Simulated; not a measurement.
# BH3O2Si: single points with varied inputs

How do the results and run time of BH3O2Si respond when the settings are drawn wide?

Method: the settings change from run to run; program: unnamed code, Gaussian basis.

### 1 The molecule

The structure was relaxed beforehand with PBE0-D4 in a triple-zeta def2 set.

SMILES `OB1O[SiH2]1`, 7 atoms, charge 0, spin multiplicity 1.

Atoms are counted from 1 here; the program's logs count them from 0.

Bond lengths: O1–B2 1.341 Å, O1–H5 0.959 Å, B2–O3 1.354 Å, B2–Si4 1.895 Å, O3–Si4 1.737 Å, Si4–H6 1.483 Å, Si4–H7 1.483 Å. Angles: B2–O1–H5 113.3°, O1–B2–O3 130.2°, O1–B2–Si4 167.8°, O3–B2–Si4 62.0°, B2–O3–Si4 74.5°, B2–Si4–O3 43.5°, B2–Si4–H6 125.0°, B2–Si4–H7 125.0°, O3–Si4–H6 112.9°, O3–Si4–H7 112.9°, H6–Si4–H7 109.8°.

### 2 rPW86-PBE/cc-pVDZ

Set apart from the defaults: D4 dispersion, relativity set to none.

The input, in.yaml:

```yaml
crystal:
  periodic: [false, false, false]
  atoms:
    - {symbol: O, position_ang: [-1.652073, -0.796526, -0.963626]}
    - {symbol: B, position_ang: [-0.566799, -0.392440, -0.286911]}
    - {symbol: O, position_ang: [0.190731, -1.049022, 0.623224]}
    - {symbol: Si, position_ang: [0.912316, 0.523273, 0.465313]}
    - {symbol: H, position_ang: [-2.001561, -0.126829, -1.554729]}
    - {symbol: H, position_ang: [0.878692, 1.302452, 1.726934]}
    - {symbol: H, position_ang: [2.299994, 0.471092, -0.055805]}
basis:
  gaussian: {orbitals: cc-pVDZ}
hamiltonian: {xc: {name: rPW86-PBE}, dispersion: d4, pseudopotentials: {relativity: none}}
output: {forces: true}
```

The run is started by

```sh
> dft run in.yaml --threads 2 --pin off --events-out ev --progress --plain --max-ram 4352MiB
```

Log:

```text
Functional definition: rPW86-PBE
  name "rPW86-PBE"
  cite "Murray, Lee & Langreth, J. Chem. Theory Comput. 5, 2754 (2009) doi:10.1021/ct900365q"
  cite "Perdew, Burke & Ernzerhof, Phys. Rev. Lett. 77, 3865 (1996) doi:10.1103/PhysRevLett.77.3865"
  parent pbe
  exchange = rpw86_x
  correlation = pbe_c
836 factors; their error is unknown
mean field evaluation 1: about -12706.5172 eV, gradient 7.1e1 eV
mean field evaluation 2: about -12640.0322 eV, gradient 1.8e2 eV
mean field evaluation 4: about -12714.6411 eV, gradient 2.6e1 eV
mean field evaluation 8: about -12715.8053 eV, gradient 1.4e-1 eV
mean field evaluation 16: about -12715.7655 eV, gradient 5.8e-5 eV
mean field -12715.76554039 eV, -467.2957645539 hartree, gradient 5.8e-5 eV, S^2 0.000000; 0 other end points of the search recorded, 0 dependent functions left out
the calculation of the forces begins
reference -12715.76563113 eV, -467.2957678886 hartree; 19, 19 occupied and 56, 56 virtual orbitals, 836 factors
Total energy: -12715.89760020 eV, -467.3006176622 hartree
Atom 0 at    -1.652073    -0.796526    -0.963626 Å, force    -0.361482    -0.820829     0.094502 eV/Å
Atom 1 at    -0.566799    -0.392440    -0.286911 Å, force    -0.091244     0.387052    -0.253126 eV/Å
Atom 2 at     0.190731    -1.049022     0.623224 Å, force    -0.317445    -1.893181     0.629858 eV/Å
Atom 3 at     0.912316     0.523273     0.465313 Å, force     0.636007     1.629571    -0.253010 eV/Å
Atom 4 at    -2.001561    -0.126829    -1.554729 Å, force    -0.227201     0.565841    -0.445000 eV/Å
Atom 5 at     0.878692     1.302452     1.726934 Å, force    -0.002386     0.172838     0.342997 eV/Å
Atom 6 at     2.299994     0.471092    -0.055805 Å, force     0.363751    -0.041291    -0.116221 eV/Å
Dipole moment:    -0.119719     0.392697    -0.278625 e Å
```

Wall time 2.4 s (2 threads of Arm Neoverse V1, shared host).

Largest force 2.020 eV/Å, dipole 2.38 D.

### 3 r2SCAN50/6-31G

Options: atoms shaken by 0.03 Å, D3(BJ) with three-body dispersion.

The input, in.yaml:

```yaml
crystal:
  periodic: [false, false, false]
  atoms:
    - {symbol: O, position_ang: [-1.670793, -0.769398, -0.975784]}
    - {symbol: B, position_ang: [-0.538397, -0.406062, -0.254043]}
    - {symbol: O, position_ang: [0.202280, -1.029550, 0.557471]}
    - {symbol: Si, position_ang: [0.931361, 0.466990, 0.469985]}
    - {symbol: H, position_ang: [-2.021517, -0.102682, -1.548438]}
    - {symbol: H, position_ang: [0.918307, 1.301702, 1.731676]}
    - {symbol: H, position_ang: [2.347195, 0.490565, -0.101717]}
basis:
  gaussian: {orbitals: 6-31G}
hamiltonian: {xc: {name: r2SCAN50}, dispersion: d3bjatm}
output: {forces: true}
```

Launched as before.

Log:

```text
Functional definition: r2SCAN50
  name "r2SCAN50"
  cite "Bursch, Neugebauer, Ehlert & Grimme, J. Chem. Phys. 156, 134105 (2022) doi:10.1063/5.0086040"
  cite "Furness, Kaplan, Ning, Perdew & Sun, J. Phys. Chem. Lett. 11, 8208 (2020) doi:10.1021/acs.jpclett.0c02405"
  cite "Furness, Kaplan, Ning, Perdew & Sun, J. Phys. Chem. Lett. 11, 9248 (2020) doi:10.1021/acs.jpclett.0c03077"
  parent r2scan
  parameter a = 0.5
  parameter k0 = 0.174
  parameter k1 = 0.065
  parameter a1 = 4.9479
  exchange = (1 - a)*r2scan_x(k0 = k0, k1 = k1, a1 = a1) + a*exact_x
  correlation = r2scan_c
512 factors; integrals over basis functions are off by at most 2.2e-4 eV
mean field evaluation 1: about -12684.6607 eV, gradient 5.0e1 eV
mean field evaluation 2: about -12682.2888 eV, gradient 6.2e1 eV
mean field evaluation 4: about -12689.3344 eV, gradient 3.0e0 eV
mean field evaluation 8: about -12689.3546 eV, gradient 3.6e-2 eV
mean field -12689.35464537 eV, -466.3251820640 hartree, gradient 1.8e-5 eV, S^2 0.000000; 0 other end points of the search recorded, 0 dependent functions left out
the calculation of the forces begins
reference -12689.35465038 eV, -466.3251822481 hartree; 19, 19 occupied and 27, 27 virtual orbitals, 512 factors
Total energy: -12689.39303199 eV, -466.3265927460 hartree
Atom 0 at    -1.670793    -0.769398    -0.975784 Å, force     1.770252     0.252826     1.287301 eV/Å
Atom 1 at    -0.538397    -0.406062    -0.254043 Å, force    -5.237105     1.321003    -4.653703 eV/Å
Atom 2 at     0.202280    -1.029550     0.557471 Å, force     1.057399    -6.579381     3.656678 eV/Å
Atom 3 at     0.931361     0.466990     0.469985 Å, force     3.553908     5.344167     0.184439 eV/Å
Atom 4 at    -2.021517    -0.102682    -1.548438 Å, force    -0.391129     0.322616    -0.424640 eV/Å
Atom 5 at     0.918307     1.301702     1.731676 Å, force    -0.052947    -0.458118    -0.308598 eV/Å
Atom 6 at     2.347195     0.490565    -0.101717 Å, force    -0.700377    -0.203113     0.258522 eV/Å
Dipole moment:     0.054551     0.649202    -0.235362 e Å
```

Wall time 1.6 s (2 threads of Arm Neoverse V1, shared host).

Largest force 7.601 eV/Å, dipole 3.33 D.

### 4 PBE0-DH/STO-3G

The input, in.yaml:

```yaml
crystal:
  periodic: [false, false, false]
  atoms:
    - {symbol: O, position_ang: [-1.652073, -0.796526, -0.963626]}
    - {symbol: B, position_ang: [-0.566799, -0.392440, -0.286911]}
    - {symbol: O, position_ang: [0.190731, -1.049022, 0.623224]}
    - {symbol: Si, position_ang: [0.912316, 0.523273, 0.465313]}
    - {symbol: H, position_ang: [-2.001561, -0.126829, -1.554729]}
    - {symbol: H, position_ang: [0.878692, 1.302452, 1.726934]}
    - {symbol: H, position_ang: [2.299994, 0.471092, -0.055805]}
basis:
  gaussian: {orbitals: STO-3G}
hamiltonian: {xc: {name: PBE0-DH}}
output: {forces: true}
```

The command is unchanged.

Log:

```text
Functional definition: PBE0-DH
  name "PBE0-DH"
  cite "Brémond & Adamo, J. Chem. Phys. 135, 024106 (2011) doi:10.1063/1.3604569"
  cite "Perdew, Burke & Ernzerhof, Phys. Rev. Lett. 77, 3865 (1996) doi:10.1103/PhysRevLett.77.3865"
  parameter a = 1/2
  parameter c = 1/8
  exchange = (1 - a)*pbe_x + a*exact_x
  correlation = (1 - c)*pbe_c + c*(mp2_os + mp2_ss)
346 factors; integrals over basis functions are off by at most 5.2e-5 eV
mean field evaluation 1: about -12527.8250 eV, gradient 2.8e1 eV
mean field evaluation 2: about -12527.8444 eV, gradient 2.8e1 eV
mean field evaluation 4: about -12530.4475 eV, gradient 3.8e0 eV
mean field evaluation 8: about -12530.4903 eV, gradient 2.8e-2 eV
mean field -12530.49025951 eV, -460.4870235656 hartree, gradient 3.6e-6 eV, S^2 0.000000; 0 other end points of the search recorded, 0 dependent functions left out
8 core orbitals not correlated: weight in the atoms' cores, before any rotation towards them, 0.999 or more for the frozen orbitals, at most 0.000 for the correlated occupied ones
reference -12530.49026889 eV, -460.4870239102 hartree; 11, 11 occupied and 8, 8 virtual orbitals, 346 factors
second order -6.84703030 eV of doubles, -0.00000000 eV of singles
the calculation of the forces begins
mean field evaluation 16: about -12530.4712 eV, gradient 1.4e-1 eV
Total energy: -12531.34614767 eV, -460.5184768756 hartree
Atom 0 at    -1.652073    -0.796526    -0.963626 Å, force     0.479886    -2.103809     1.363907 eV/Å
Atom 1 at    -0.566799    -0.392440    -0.286911 Å, force     1.367128     1.250470     0.506908 eV/Å
Atom 2 at     0.190731    -1.049022     0.623224 Å, force    -0.156162    -1.594468     0.619182 eV/Å
Atom 3 at     0.912316     0.523273     0.465313 Å, force     0.075158     1.349272    -0.569464 eV/Å
Atom 4 at    -2.001561    -0.126829    -1.554729 Å, force    -0.774613     1.931589    -1.518638 eV/Å
Atom 5 at     0.878692     1.302452     1.726934 Å, force     0.011022    -0.712943    -0.836530 eV/Å
Atom 6 at     2.299994     0.471092    -0.055805 Å, force    -1.002419    -0.120111     0.434635 eV/Å
Dipole moment:    -0.092581     0.427333    -0.273144 e Å
```

Run time: 1.2 s. Hardware: 2 threads of Arm Neoverse V1, shared host.

Largest force 2.576 eV/Å, dipole 2.48 D.

### 5 B2GP-PLYP/6-31G

Options: charge -1, multiplicity 2, density fitting with cc-pVTZ-jkfit.

in.yaml: that of step 4 with these lines changed.

```diff
@@ -11,4 +11,5 @@
 basis:
-  gaussian: {orbitals: STO-3G}
-hamiltonian: {xc: {name: PBE0-DH}}
-output: {forces: true}
+  gaussian: {orbitals: 6-31G, fitting: {mean_field: cc-pVTZ-jkfit}}
+total_charge: -1
+magnetization: {spin_polarized: true, initial_magnetization: 1}
+hamiltonian: {xc: {name: B2GP-PLYP}}
```

Same command.

Log:

```text
Functional definition: B2GP-PLYP
  name "B2GP-PLYP"
  cite "Karton, Tarnopolsky, Lamère, Schatz & Martin, J. Phys. Chem. A 112, 12868 (2008) doi:10.1021/jp801805p"
  cite "Becke, Phys. Rev. A 38, 3098 (1988) doi:10.1103/PhysRevA.38.3098"
  cite "Lee, Yang & Parr, Phys. Rev. B 37, 785 (1988) doi:10.1103/PhysRevB.37.785"
  parameter a = 0.65
  parameter c = 0.36
  exchange = (1 - a)*b88_x + a*exact_x
  correlation = (1 - c)*lyp_c + c*(mp2_os + mp2_ss)
448 factors; integrals over basis functions are off by at most 2.4e-3 eV
mean field evaluation 1: about -12674.7923 eV, gradient 1.6e1 eV
mean field evaluation 2: about -12674.7934 eV, gradient 1.6e1 eV
mean field evaluation 4: about -12676.4337 eV, gradient 3.2e0 eV
mean field evaluation 8: about -12676.4901 eV, gradient 5.1e-2 eV
mean field evaluation 16: about -12676.4902 eV, gradient 1.0e-4 eV
mean field -12676.49018555 eV, -465.8524218853 hartree, gradient 6.2e-6 eV, S^2 0.754122; 2 other end points of the search recorded, 0 dependent functions left out
8 core orbitals not correlated: weight in the atoms' cores, before any rotation towards them, 1.000 or more for the frozen orbitals, at most 0.000 for the correlated occupied ones
reference -12676.49029188 eV, -465.8524257930 hartree; 12, 11 occupied and 26, 27 virtual orbitals, 448 factors
second order -11.61114380 eV of doubles, -0.00000000 eV of singles
Total energy: -12680.67030365 eV, -466.0060383922 hartree
```

Wall time 1.4 s (2 threads of Arm Neoverse V1, shared host).

⟨S²⟩ 0.754.

### 6 rPW86-PBE/def2-SVP

This run has high accuracy.

in.yaml: that of step 5 with these lines changed.

```diff
@@ -11,5 +11,4 @@
 basis:
-  gaussian: {orbitals: 6-31G, fitting: {mean_field: cc-pVTZ-jkfit}}
-total_charge: -1
-magnetization: {spin_polarized: true, initial_magnetization: 1}
-hamiltonian: {xc: {name: B2GP-PLYP}}
+  gaussian: {orbitals: def2-SVP}
+hamiltonian: {xc: {name: rPW86-PBE}}
+accuracy: high
```

Launched as before.

Log:

```text
Functional definition: rPW86-PBE
  name "rPW86-PBE"
  cite "Murray, Lee & Langreth, J. Chem. Theory Comput. 5, 2754 (2009) doi:10.1021/ct900365q"
  cite "Perdew, Burke & Ernzerhof, Phys. Rev. Lett. 77, 3865 (1996) doi:10.1103/PhysRevLett.77.3865"
  parent pbe
  exchange = rpw86_x
  correlation = pbe_c
1628 factors; integrals over basis functions are off by at most 2.0e-8 eV
mean field evaluation 1: about -12700.0400 eV, gradient 7.2e1 eV
mean field evaluation 2: about -12630.5850 eV, gradient 1.9e2 eV
mean field evaluation 4: about -12708.3959 eV, gradient 2.6e1 eV
mean field evaluation 8: about -12709.6394 eV, gradient 4.8e-1 eV
mean field evaluation 16: about -12709.6400 eV, gradient 7.4e-6 eV
mean field -12709.64003287 eV, -467.0706563045 hartree, gradient 3.9e-8 eV, S^2 0.000000; 0 other end points of the search recorded, 0 dependent functions left out
reference -12709.64004456 eV, -467.0706567341 hartree; 19, 19 occupied and 56, 56 virtual orbitals, 1628 factors
Total energy: -12709.64004456 eV, -467.0706567341 hartree
```

Wall time 6 s (2 threads of Arm Neoverse V1, shared host); peak memory 0.28 GiB.

(Continued in part 2 of 2.)
